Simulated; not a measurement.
Molecular dynamics of BaSrMgSi2O7

input.yaml

```yaml
accuracy: low
crystal:
  lattice:
    - [5.0550129778, 0.0, 0.0]
    - [0.0, 7.7719146611, 0.0]
    - [-0.1377454158, 0.0, 7.7614242851]
  atoms:
    - { symbol: Ba, position: [0.50685342, 0.1585717, 0.90501796] }
    - { symbol: Ba, position: [0.49502504, 0.64775243, 0.07415671] }
    - { symbol: Sr, position: [0.47554712, 0.85718676, 0.56751514] }
    - { symbol: Sr, position: [0.49721496, 0.34168108, 0.41330101] }
    - { symbol: Mg, position: [0.97730819, 0.51195827, 0.73600779] }
    - { symbol: Mg, position: [-0.00259022, -0.01567299, 0.25385352] }
    - { symbol: Si, position: [0.03969891, 0.63656887, 0.37459657] }
    - { symbol: Si, position: [0.92634453, 0.15393483, 0.59586608] }
    - { symbol: Si, position: [0.03372209, 0.3356326, 0.10006316] }
    - { symbol: Si, position: [0.93872656, 0.85435234, 0.86699792] }
    - { symbol: O, position: [0.86329957, 0.99863889, 0.73388714] }
    - { symbol: O, position: [0.11358834, 0.49007084, 0.23275224] }
    - { symbol: O, position: [0.20387034, 0.58276874, 0.55428314] }
    - { symbol: O, position: [0.78819305, 0.07956601, 0.42660205] }
    - { symbol: O, position: [0.160571, 0.39442644, 0.92323535] }
    - { symbol: O, position: [0.82493485, 0.90922257, 0.05113889] }
    - { symbol: O, position: [0.78225919, 0.69352999, 0.8032811] }
    - { symbol: O, position: [0.19928767, 0.17984553, 0.16294038] }
    - { symbol: O, position: [0.77990842, 0.31727115, 0.64895666] }
    - { symbol: O, position: [0.20645042, 0.80230462, 0.30570149] }
    - { symbol: O, position: [0.71912397, 0.66978514, 0.38650582] }
    - { symbol: O, position: [0.25134936, 0.15061775, 0.59405382] }
    - { symbol: O, position: [0.72786405, 0.33952857, 0.12643347] }
    - { symbol: O, position: [0.25310232, 0.83839772, 0.84269049] }
basis:
  ecutwfc: 420.0
kpoints:
  mp_grid: { grid: [2, 2, 2] }
hamiltonian:
  xc: pbe
scf:
  occupations: { method: fermi_dirac, width: 0.05 }
  lower_state_search: "off"
md:
  timestep: 1
  n_steps: 380
  ensemble: nve
  temperature: 800.0
  initial_velocities: maxwell_boltzmann
  seed: 542703
```

Launched with:

```bash
$ dft run input.yaml --threads 2 --pin off --max-ram 5120MiB --backend cpu --events-out ev --progress --plain --runs-dir out
```

It goes on from the last frame of an earlier run, with new velocities.

Output, in part (step lines):

```
md step     0: t =     0.00 fs  T =   800.0 K  F+E_penalty+E_count = -33354.99304662 eV  E_kin = 2.378384 eV  conserved = -33352.61466264 eV  (9 SCF iters)
md step     1: t =     1.00 fs  T =   780.3 K  F+E_penalty+E_count = -33354.93404870 eV  E_kin = 2.319773 eV  conserved = -33352.61427565 eV  (8 SCF iters)
md step     2: t =     2.00 fs  T =   762.0 K  F+E_penalty+E_count = -33354.87936524 eV  E_kin = 2.265329 eV  conserved = -33352.61403575 eV  (8 SCF iters)
md step     3: t =     3.00 fs  T =   746.3 K  F+E_penalty+E_count = -33354.83258934 eV  E_kin = 2.218609 eV  conserved = -33352.61397990 eV  (8 SCF iters)
md step     4: t =     4.00 fs  T =   733.4 K  F+E_penalty+E_count = -33354.79451837 eV  E_kin = 2.180439 eV  conserved = -33352.61407986 eV  (8 SCF iters)
md step     5: t =     5.00 fs  T =   722.9 K  F+E_penalty+E_count = -33354.76355740 eV  E_kin = 2.149299 eV  conserved = -33352.61425868 eV  (4 SCF iters)
md step     6: t =     6.00 fs  T =   713.9 K  F+E_penalty+E_count = -33354.73682438 eV  E_kin = 2.122392 eV  conserved = -33352.61443209 eV  (3 SCF iters)
md step     7: t =     7.00 fs  T =   705.3 K  F+E_penalty+E_count = -33354.71138409 eV  E_kin = 2.096839 eV  conserved = -33352.61454557 eV  (3 SCF iters)
[... lines left out ...]
md step   380: t =   380.00 fs  T =   551.0 K  F+E_penalty+E_count = -33354.25137639 eV  E_kin = 1.637989 eV  conserved = -33352.61338761 eV  (8 SCF iters)
```

The steps, from the saved trajectory:

| time (fs) | T (K) | potential energy less start (eV) | conserved less start (meV/atom) |
| --- | --- | --- | --- |
| 0.0 | 800 | 0.000 | 0.00 |
| 12.0 | 652 | 0.440 | 0.00 |
| 24.0 | 496 | 0.906 | 0.10 |
| 36.0 | 546 | 0.756 | 0.00 |
| 48.0 | 621 | 0.530 | -0.06 |
| 60.0 | 757 | 0.128 | -0.04 |
| 72.0 | 648 | 0.452 | 0.02 |
| 84.0 | 739 | 0.181 | 0.01 |
| 96.0 | 615 | 0.550 | 0.05 |
| 108.0 | 649 | 0.448 | -0.02 |
| 120.0 | 611 | 0.562 | 0.05 |
| 132.0 | 581 | 0.652 | 0.07 |
| 144.0 | 822 | -0.068 | -0.07 |
| 156.0 | 583 | 0.646 | 0.01 |
| 168.0 | 631 | 0.502 | -0.01 |
| 180.0 | 539 | 0.778 | 0.05 |
| 192.0 | 634 | 0.493 | 0.01 |
| 204.0 | 702 | 0.292 | 0.02 |
| 216.0 | 779 | 0.063 | 0.00 |
| 228.0 | 714 | 0.256 | 0.01 |
| 240.0 | 622 | 0.529 | 0.03 |
| 252.0 | 629 | 0.509 | 0.03 |
| 264.0 | 722 | 0.233 | -0.01 |
| 276.0 | 546 | 0.758 | 0.07 |
| 288.0 | 650 | 0.447 | 0.04 |
| 300.0 | 644 | 0.465 | 0.03 |
| 312.0 | 622 | 0.530 | 0.05 |
| 324.0 | 661 | 0.412 | 0.01 |
| 336.0 | 723 | 0.228 | 0.03 |
| 348.0 | 815 | -0.046 | 0.01 |
| 360.0 | 718 | 0.244 | -0.04 |
| 372.0 | 595 | 0.610 | 0.02 |

All steps were run. The conserved energy stayed within 0.16 meV per atom of its start (net change 0.053 meV per atom), so the integration is sound. A run of 0.38 ps of so small a system gives no equilibrium averages. Limits of this set-up: coarse k mesh, low accuracy level.

Mean squared displacements from the first frame to the last, about the centre of mass: Ba 0.09 Å², Sr 0.11 Å², Mg 0.04 Å², Si 0.04 Å², O 0.08 Å².

Last frame:

```xyz
24
Lattice="5.0550 0.0000 0.0000 0.0000 7.7719 0.0000 -0.1377 0.0000 7.7614" Properties=species:S:1:pos:R:3
Ba 2.263 1.451 6.793
Ba 2.589 5.225 0.673
Sr 2.241 6.344 4.577
Sr 2.624 2.477 3.049
Mg 4.843 3.979 5.813
Mg 0.062 -0.147 1.727
Si 0.209 4.883 3.066
Si 4.732 1.019 4.500
Si 0.111 2.733 0.954
Si 4.558 6.596 6.793
O 4.021 7.779 5.689
O 0.711 3.685 2.168
O 1.011 4.566 4.456
O 3.900 0.299 3.218
O 0.594 3.424 7.416
O 3.993 7.129 0.413
O 3.707 5.331 6.187
O 1.002 1.396 1.347
O 4.242 2.582 4.894
O 1.053 6.174 2.433
O 3.643 4.945 3.180
O 1.270 0.901 4.441
O 3.542 2.778 0.937
O 1.030 6.417 6.745
```

Time of the run: 31 min on 2 threads of Arm Neoverse V1, with other jobs on the host, peak memory 0.91 GiB.
